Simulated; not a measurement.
# BeBH3 (singlet): one geometry, many settings at distance Be2–H5 = 1.654 Å

Aim: run BeBH3 (singlet) at one geometry under a spread of methods and options, and see what each costs and gives.

Computed with an electronic-structure code, Gaussian basis. Level: the settings change from run to run.

38 further runs of the same task are left out: 22 for a known fault of the program, 13 that didn't finish, 3 set aside as unsound or not needed. Runs told in other sessions of the task aren't counted.

### Step 1. The geometry

The geometry derives from a PBE0/def2-TZVP stationary point (not a proven minimum). One bond is set to the value named and the two fragments are kept rigid.

5 atoms, charge 0, spin multiplicity 1.

Atoms are counted from 1 here; the program's logs count them from 0.

Bond lengths: B1–Be2 1.873 Å, B1–H3 1.202 Å, B1–H4 1.202 Å, Be2–H5 1.654 Å. Angles: Be2–B1–H3 123.4°, Be2–B1–H4 123.4°, H3–B1–H4 113.2°, B1–Be2–H5 180.0°.

Geometry (Å):

```mol
BBeH3
  3D, bonds by distance, orders not assigned

  5  4  0  0  0  0  0  0  0  0999 V2000
    0.0000    0.0000    0.8361 B   0  0
    0.0000    0.0000   -1.0371 Be  0  0
    0.0000    1.0032    1.4979 H   0  0
    0.0000   -1.0032    1.4979 H   0  0
    0.0000    0.0000   -2.6911 H   0  0
  1  2  8  0
  1  3  8  0
  1  4  8  0
  2  5  8  0
M  END
```

### Step 2. CCSDT(Q)/B on UHF/STO-3G

Input file in.yaml:

```yaml
crystal:
  periodic: [false, false, false]
  atoms:
    - {symbol: B, position_ang: [0.000000, 0.000000, 0.836093]}
    - {symbol: Be, position_ang: [0.000000, 0.000000, -1.037068]}
    - {symbol: H, position_ang: [0.000000, 1.003181, 1.497949]}
    - {symbol: H, position_ang: [0.000000, -1.003180, 1.497949]}
    - {symbol: H, position_ang: [0.000000, 0.000000, -2.691068]}
basis:
  gaussian: {orbitals: STO-3G}
magnetization: {spin_polarized: true, initial_magnetization: 0}
correlation: {method: ccsdt_q_b, electrons: valence}
```

Started as:

```console
$ dft run in.yaml --threads 1 --pin off --events-out ev --progress --plain --max-ram 2393MiB
```

Log, cut to the lines that bear on the results:

```text
Functional definition: HF
  name "HF"
  cite "Fock, Z. Phys. 61, 126 (1930) doi:10.1007/BF01340294"
  parent pbe
[...]
201 factors; integrals over basis functions are off by at most 2.2e-7 eV
[...]
mean field -1100.59242641 eV, -40.4460256622 hartree, gradient 5.6e-7 eV, S^2 0.000000; 1 other end points of the search recorded, 0 dependent functions left out
1 core orbitals not correlated: weight in the atoms' cores, before any rotation towards them, 1.000 or more for the frozen orbitals, at most 0.000 for the correlated occupied ones
reference -1100.59242641 eV, -40.4460256622 hartree; 5, 5 occupied and 7, 7 virtual orbitals, 201 factors
second order -1.56225857 eV of doubles, -0.00000000 eV of singles
cycle   1  -2.04212379 eV  change   -4.8e-1 eV  update   6.1e-2
[...]
cycle  14  -2.35016488 eV  change    1.0e-7 eV  update   2.5e-7
perturbative correction -0.00127206 eV, -0.0000467474 hartree
Total energy: -1102.94386335 eV, -40.5324393760 hartree
```

Run time: 2 s. Hardware: 1 thread of AMD EPYC 9B14, shared host.

From the report: ⟨S²⟩ of the determinant 0.000 (pure singlet: 0.00); correlation -2.3514 eV; T1 0.006; largest double amplitude 0.09.

### Step 3. MRCISD+Q(8,5)/6-31G

in.yaml, as its differences from that of step 2:

```diff
@@ -9,4 +9,3 @@
 basis:
-  gaussian: {orbitals: STO-3G}
-magnetization: {spin_polarized: true, initial_magnetization: 0}
-correlation: {method: ccsdt_q_b, electrons: valence}
+  gaussian: {orbitals: 6-31G, fitting: {mean_field: def2-universal-jkfit}}
+correlation: {method: fic_mrcisd_q, electrons: all, active_space: {window: {electrons: 8, orbitals: 5}}}
```

Launched as before.

Log, cut to the lines that bear on the results:

```text
Functional definition: HF
  name "HF"
  cite "Fock, Z. Phys. 61, 126 (1930) doi:10.1007/BF01340294"
  parent pbe
[...]
180 factors; integrals over basis functions are off by at most 1.1e-1 eV
[...]
mean field -1114.70253690 eV, -40.9645626586 hartree, gradient 6.0e-7 eV, S^2 0.000000; 0 other end points of the search recorded, 0 dependent functions left out
reference -1114.70253690 eV, -40.9645626586 hartree; 6, 6 occupied and 18, 18 virtual orbitals, 180 factors
state -1115.19900119 eV, -40.9828073847 hartree
contracted CI cycle   1: correlation 0.00000000 eV, 0.0000000000 hartree, residual 1.10e1 eV
contracted CI cycle   2: correlation -2.11660011 eV, -0.0777836195 hartree, residual 2.56e0 eV
contracted CI cycle   3: correlation -2.20155330 eV, -0.0809055915 hartree, residual 9.02e-1 eV
contracted CI cycle   4: correlation -2.21077188 eV, -0.0812443682 hartree, residual 2.43e-1 eV
[...]
contracted CI cycle   3: correlation -2.38780259 eV, -0.0877501267 hartree, residual 9.37e-1 eV
contracted CI cycle   4: correlation -2.40589323 eV, -0.0884149455 hartree, residual 3.04e-1 eV
contracted CI cycle   5: correlation -2.40766955 eV, -0.0884802238 hartree, residual 1.02e-1 eV
contracted CI cycle   6: correlation -2.40790365 eV, -0.0884888269 hartree, residual 4.29e-2 eV
contracted CI cycle   7: correlation -2.40794156 eV, -0.0884902201 hartree, residual 1.79e-2 eV
contracted CI cycle   8: correlation -2.40794820 eV, -0.0884904642 hartree, residual 6.60e-3 eV
contracted CI cycle   9: correlation -2.40794906 eV, -0.0884904958 hartree, residual 2.11e-3 eV
contracted CI cycle  10: correlation -2.40794914 eV, -0.0884904989 hartree, residual 7.70e-4 eV
state -1114.96673269 eV, -40.9742716749 hartree; corrected -1117.52552543 eV, -41.0683055736 hartree
state -1115.19900119 eV, -40.9828073847 hartree; corrected -1117.53107643 eV, -41.0685095689 hartree
Total energy: -1117.53107643 eV, -41.0685095689 hartree
```

Wall time 0.51 s (1 thread of AMD EPYC 9B14, shared host).

From the report: 17 determinants; active occupations 2.00, 2.00, 2.00, 1.96, 0.04.

### Step 4. CCSDT(Q)/B on RHF/STO-3G

in.yaml, as its differences from that of step 3:

```diff
@@ -9,3 +9,6 @@
 basis:
-  gaussian: {orbitals: 6-31G, fitting: {mean_field: def2-universal-jkfit}}
-correlation: {method: fic_mrcisd_q, electrons: all, active_space: {window: {electrons: 8, orbitals: 5}}}
+  gaussian: {orbitals: STO-3G}
+magnetization: {spin_polarized: false}
+correlation: {method: ccsdt_q_b, electrons: all}
+accuracy: high
+scf: {lower_state_search: full}
```

Launched as before.

Log, cut to the lines that bear on the results:

```text
Functional definition: HF
  name "HF"
  cite "Fock, Z. Phys. 61, 126 (1930) doi:10.1007/BF01340294"
  parent pbe
[...]
206 factors; integrals over basis functions are off by at most 2.1e-7 eV
[...]
mean field -1100.59242641 eV, -40.4460256623 hartree, gradient 1.9e-8 eV, S^2 0.000000; 0 other end points of the search recorded, 0 dependent functions left out
reference -1100.59242641 eV, -40.4460256623 hartree; 6, 6 occupied and 7, 7 virtual orbitals, 206 factors
second order -1.57851741 eV of doubles, -0.00000000 eV of singles
cycle   1  -2.05726245 eV  change   -4.8e-1 eV  update   6.1e-2
[...]
cycle  25  -2.36510752 eV  change   4.7e-10 eV  update  3.7e-10
perturbative correction -0.00128441 eV, -0.0000472011 hartree
Total energy: -1102.95881834 eV, -40.5329889615 hartree
```

It took 0.54 s on 1 thread of AMD EPYC 9B14, shared host.

From the report: correlation -2.3664 eV; T1 0.006; largest double amplitude 0.09.

### Step 5. CCSD(T) on UHF/6-31G

in.yaml, as its differences from that of step 4:

```diff
@@ -9,6 +9,6 @@
 basis:
-  gaussian: {orbitals: STO-3G}
-magnetization: {spin_polarized: false}
-correlation: {method: ccsdt_q_b, electrons: all}
-accuracy: high
-scf: {lower_state_search: full}
+  gaussian: {orbitals: 6-31G}
+magnetization: {spin_polarized: true, initial_magnetization: 0}
+correlation: {method: ccsd_t, electrons: outside_noble_gas}
+scf: {lower_state_search: off}
+output: {forces: true}
```

The command is unchanged.

Log, cut to the lines that bear on the results:

```text
Functional definition: HF
  name "HF"
  cite "Fock, Z. Phys. 61, 126 (1930) doi:10.1007/BF01340294"
  parent pbe
[...]
347 factors; integrals over basis functions are off by at most 2.5e-4 eV
[...]
mean field -1114.70201193 eV, -40.9645433664 hartree, gradient 8.8e-7 eV, S^2 0.000000; 0 other end points of the search recorded, 0 dependent functions left out
2 core orbitals not correlated: weight in the atoms' cores, before any rotation towards them, 1.000 or more for the frozen orbitals, at most 0.000 for the correlated occupied ones
reference -1114.70201193 eV, -40.9645433664 hartree; 4, 4 occupied and 18, 18 virtual orbitals, 347 factors
second order -2.03036684 eV of doubles, -0.00000000 eV of singles
cycle   1  -2.49713406 eV  change   -4.7e-1 eV  update   5.7e-2
[...]
cycle  12  -2.72311746 eV  change   -3.4e-7 eV  update   3.8e-7
perturbative correction -0.04557571 eV, -0.0016748765 hartree
[...]
Total energy: -1117.47070510 eV, -41.0662909636 hartree
Atom 0 at     0.000000     0.000000     0.836093 Å, force    -0.000000     0.000000     0.155344 eV/Å
Atom 1 at     0.000000     0.000000    -1.037068 Å, force    -0.000000     0.000000    -2.616960 eV/Å
Atom 2 at     0.000000     1.003181     1.497949 Å, force    -0.000000     0.253873     0.094550 eV/Å
Atom 3 at     0.000000    -1.003180     1.497949 Å, force     0.000000    -0.253873     0.094550 eV/Å
Atom 4 at     0.000000     0.000000    -2.691068 Å, force     0.000000    -0.000000     2.272515 eV/Å
Dipole moment:    -0.000000    -0.000000     0.173865 e Å
Checks for a lower state left out: starts, cluster_reference, orbital_swaps, neighbouring_geometries, increment
```

Wall time 0.51 s (1 thread of AMD EPYC 9B14, shared host).

From the report: ⟨S²⟩ of the determinant 0.000 (pure singlet: 0.00); correlation -2.7687 eV; T1 0.010; largest double amplitude 0.06.

### Step 6. BCCD on UHF/6-31++G**

in.yaml, as its differences from that of step 5:

```diff
@@ -9,6 +9,4 @@
 basis:
-  gaussian: {orbitals: 6-31G}
+  gaussian: {orbitals: "6-31++G**"}
 magnetization: {spin_polarized: true, initial_magnetization: 0}
-correlation: {method: ccsd_t, electrons: outside_noble_gas}
-scf: {lower_state_search: off}
-output: {forces: true}
+correlation: {method: bccd, electrons: outside_noble_gas, diis_vectors: 4}
```

The command is unchanged.

Log, cut to the lines that bear on the results:

```text
Functional definition: HF
  name "HF"
  cite "Fock, Z. Phys. 61, 126 (1930) doi:10.1007/BF01340294"
  parent pbe
[...]
496 factors; integrals over basis functions are off by at most 1.7e-3 eV
[...]
mean field -1115.18450525 eV, -40.9822746687 hartree, gradient 7.9e-7 eV, S^2 0.000000; 3 other end points of the search recorded, 0 dependent functions left out
determinant -1115.18450525 eV, -40.9822746687 hartree, with singles and doubles -1119.36292168 eV, -41.1358286402 hartree
determinant -1112.28456166 eV, -40.8757037075 hartree, with singles and doubles -1116.46441845 eV, -41.0293106113 hartree
2 core orbitals not correlated: weight in the atoms' cores, before any rotation towards them, 1.000 or more for the frozen orbitals, at most 0.000 for the correlated occupied ones
reference -1115.18450525 eV, -40.9822746687 hartree; 4, 4 occupied and 50, 50 virtual orbitals, 496 factors
second order -3.30955903 eV of doubles, -0.00000000 eV of singles
cycle   1  -4.11426351 eV  change   -2.3e-1 eV  update   1.9e-2
[...]
cycle   8  -4.12295922 eV  change   -4.2e-6 eV  update   8.5e-6
Total energy: -1119.30746447 eV, -41.1337906254 hartree
```

It took 1.4 s on 1 thread of AMD EPYC 9B14, shared host.

From the report: ⟨S²⟩ of the determinant 0.000 (pure singlet: 0.00); correlation -4.1230 eV; largest double amplitude 0.04.

### Step 7. CASSCF(4,8)/6-31G

in.yaml, as its differences from that of step 6:

```diff
@@ -9,4 +9,4 @@
 basis:
-  gaussian: {orbitals: "6-31++G**"}
-magnetization: {spin_polarized: true, initial_magnetization: 0}
-correlation: {method: bccd, electrons: outside_noble_gas, diis_vectors: 4}
+  gaussian: {orbitals: 6-31G}
+correlation: {active_space: {window: {electrons: 4, orbitals: 8}, states: [{multiplicity: 1, weights: [1, 0.5, 1]}], root: 2}}
+output: {forces: true}
```

Launched as before.

Log, cut to the lines that bear on the results:

```text
Functional definition: HF
  name "HF"
  cite "Fock, Z. Phys. 61, 126 (1930) doi:10.1007/BF01340294"
  parent pbe
[...]
548 factors; integrals over basis functions are off by at most 2.3e-7 eV
[...]
mean field -1114.70201327 eV, -40.9645434157 hartree, gradient 1.3e-6 eV, S^2 0.000000; 0 other end points of the search recorded, 0 dependent functions left out
reference -1114.70201327 eV, -40.9645434157 hartree; 6, 6 occupied and 18, 18 virtual orbitals, 548 factors
state -1115.66069645 eV, -40.9997743727 hartree
state -1111.94252532 eV, -40.8631341036 hartree
state -1110.38755863 eV, -40.8059901318 hartree
[...]
Total energy: -1110.38755863 eV, -40.8059901318 hartree
Atom 0 at     0.000000     0.000000     0.836093 Å, force    -0.000000     0.000000     3.076792 eV/Å
Atom 1 at     0.000000     0.000000    -1.037068 Å, force     0.000000    -0.000000    -2.225731 eV/Å
Atom 2 at     0.000000     1.003181     1.497949 Å, force    -0.000000    -0.054428    -0.621852 eV/Å
Atom 3 at     0.000000    -1.003180     1.497949 Å, force    -0.000000     0.054428    -0.621852 eV/Å
Atom 4 at     0.000000     0.000000    -2.691068 Å, force     0.000000     0.000000     0.392642 eV/Å
Dipole moment:    -0.000000     0.000000     0.101185 e Å
```

Run time: 2 s. Hardware: 1 thread of AMD EPYC 9B14, shared host.

From the report: 784 determinants; active occupations (of the averaged states) 1.91, 1.38, 0.40, 0.21, 0.07, 0.01, 0.01, 0.00.

### Step 8. CCSDT on RHF/STO-3G

in.yaml, as its differences from that of step 7:

```diff
@@ -9,4 +9,5 @@
 basis:
-  gaussian: {orbitals: 6-31G}
-correlation: {active_space: {window: {electrons: 4, orbitals: 8}, states: [{multiplicity: 1, weights: [1, 0.5, 1]}], root: 2}}
-output: {forces: true}
+  gaussian: {orbitals: STO-3G}
+magnetization: {spin_polarized: false}
+correlation: {method: ccsdt, electrons: outside_noble_gas}
+scf: {lower_state_search: off}
```

Same command.

Log, cut to the lines that bear on the results:

```text
Functional definition: HF
  name "HF"
  cite "Fock, Z. Phys. 61, 126 (1930) doi:10.1007/BF01340294"
  parent pbe
[...]
201 factors; integrals over basis functions are off by at most 2.2e-7 eV
[...]
mean field -1100.59242641 eV, -40.4460256622 hartree, gradient 8.9e-7 eV, S^2 0.000000; 0 other end points of the search recorded, 0 dependent functions left out
2 core orbitals not correlated: weight in the atoms' cores, before any rotation towards them, 1.000 or more for the frozen orbitals, at most 0.000 for the correlated occupied ones
reference -1100.59242641 eV, -40.4460256622 hartree; 4, 4 occupied and 7, 7 virtual orbitals, 201 factors
second order -1.55123040 eV of doubles, -0.00000000 eV of singles
cycle   1  -2.03180952 eV  change   -4.8e-1 eV  update   6.1e-2
[...]
cycle  14  -2.33976871 eV  change    6.4e-8 eV  update   2.6e-7
Total energy: -1102.93219512 eV, -40.5320105763 hartree
Checks for a lower state left out: stability, starts, cluster_reference, orbital_swaps, neighbouring_geometries, increment
```

Run time: 0.18 s. Hardware: 1 thread of AMD EPYC 9B14, shared host.

From the report: correlation -2.3398 eV; T1 0.007; largest double amplitude 0.09.

### Step 9. HF/6-31G*

in.yaml, as its differences from that of step 8:

```diff
@@ -9,5 +9,5 @@
 basis:
-  gaussian: {orbitals: STO-3G}
-magnetization: {spin_polarized: false}
-correlation: {method: ccsdt, electrons: outside_noble_gas}
-scf: {lower_state_search: off}
+  gaussian: {orbitals: "6-31G*", point_charges: [{charge: -1.00, position_ang: [2.813, 0.567, 0.139]}]}
+magnetization: {spin_polarized: true, initial_magnetization: 0}
+hamiltonian: {xc: hf}
+output: {orbitals: {seedname: orbitals}}
```

Launched as before.

Log:

```text
Functional definition: HF
  name "HF"
  cite "Fock, Z. Phys. 61, 126 (1930) doi:10.1007/BF01340294"
  parent pbe
  exchange = exact_x
  correlation = 0
375 factors; integrals over basis functions are off by at most 1.2e-3 eV
mean field evaluation 1: about -1114.8640 eV, gradient 8.9e0 eV
mean field evaluation 2: about -1114.8637 eV, gradient 8.9e0 eV
mean field evaluation 4: about -1115.8652 eV, gradient 4.8e-1 eV
mean field evaluation 8: about -1115.8684 eV, gradient 2.2e-4 eV
mean field evaluation 16: about -1115.8491 eV, gradient 4.1e-1 eV
mean field evaluation 32: about -1115.8682 eV, gradient 9.9e-2 eV
mean field -1115.86838854 eV, -41.0074069161 hartree, gradient 1.6e-5 eV, S^2 0.000000; 0 other end points of the search recorded, 0 dependent functions left out
reference -1115.86838854 eV, -41.0074069161 hartree; 6, 6 occupied and 30, 30 virtual orbitals, 375 factors
Total energy: -1115.86838854 eV, -41.0074069161 hartree
```

It took 0.15 s on 1 thread of AMD EPYC 9B14, shared host.

From the report: ⟨S²⟩ of the determinant 0.000 (pure singlet: 0.00).

### Step 10. NEVPT4(SD)(6,5)/STO-3G

in.yaml, as its differences from that of step 9:

```diff
@@ -9,5 +9,4 @@
 basis:
-  gaussian: {orbitals: "6-31G*", point_charges: [{charge: -1.00, position_ang: [2.813, 0.567, 0.139]}]}
-magnetization: {spin_polarized: true, initial_magnetization: 0}
-hamiltonian: {xc: hf}
-output: {orbitals: {seedname: orbitals}}
+  gaussian: {orbitals: STO-3G}
+correlation: {method: fic_nevpt4_sd, electrons: outside_noble_gas, active_space: {window: {electrons: 6, orbitals: 5}}}
+scf: {lower_state_search: off}
```

The command is unchanged.

Log, cut to the lines that bear on the results:

```text
Functional definition: HF
  name "HF"
  cite "Fock, Z. Phys. 61, 126 (1930) doi:10.1007/BF01340294"
  parent pbe
[...]
161 factors; integrals over basis functions are off by at most 6.7e-4 eV
[...]
mean field -1100.59240088 eV, -40.4460247241 hartree, gradient 2.6e-6 eV, S^2 0.000000; 0 other end points of the search recorded, 0 dependent functions left out
reference -1100.59240088 eV, -40.4460247241 hartree; 6, 6 occupied and 7, 7 virtual orbitals, 161 factors
state -1101.35080574 eV, -40.4738955885 hartree
state -1101.35080574 eV, -40.4738955885 hartree; corrected -1102.76079602 eV, -40.5257117755 hartree
Total energy: -1102.76079602 eV, -40.5257117755 hartree
Checks for a lower state left out: stability, starts, cluster_reference, orbital_swaps, neighbouring_geometries, increment
```

Run time: 0.24 s. Hardware: 1 thread of AMD EPYC 9B14, shared host.

From the report: 100 determinants; active occupations 2.00, 1.98, 1.98, 0.02, 0.02.

### Step 11. The runs in one table

Where basis and cores are those of an earlier FCI/6-31G run (-1117.4892 eV), and the records show the same count of frozen orbitals and kind of state, the miss against it is given; a blank cell means that this couldn't be shown.

```tsv
level	correlated	functions	energy (eV)	from FCI (meV)	time
CCSDT(Q)/B on UHF/STO-3G	valence	13	-1102.9439		2 s
MRCISD+Q(8,5)/6-31G	all	24	-1117.5311		0.51 s
CCSDT(Q)/B on RHF/STO-3G	all	13	-1102.9588		0.54 s
CCSD(T) on UHF/6-31G	outside noble gas	24	-1117.4707	18.5	0.51 s
BCCD on UHF/6-31++G**	outside noble gas	56	-1119.3075		1.4 s
CASSCF(4,8)/6-31G (excited root 2 of an average)		24	-1110.3876		2 s
CCSDT on RHF/STO-3G	outside noble gas	13	-1102.9322		0.18 s
HF/6-31G* (beside a point charge)		36	-1115.8684		0.15 s
NEVPT4(SD)(6,5)/STO-3G	outside noble gas	13	-1102.7608		0.24 s
```

### Step 12. What came out

```
quantity                                      value
    runs                                          9
quickest  HF/6-31G* (beside a point charge), 0.15 s
 slowest              CCSDT(Q)/B on UHF/STO-3G, 2 s
```

What this shows: Total energies in different bases, with other cores or another treatment of relativity can't be set against each other. CCSDT(Q)/B on UHF/STO-3G took 14 times as long as HF/6-31G* (beside a point charge); the jobs differ in more than the method.
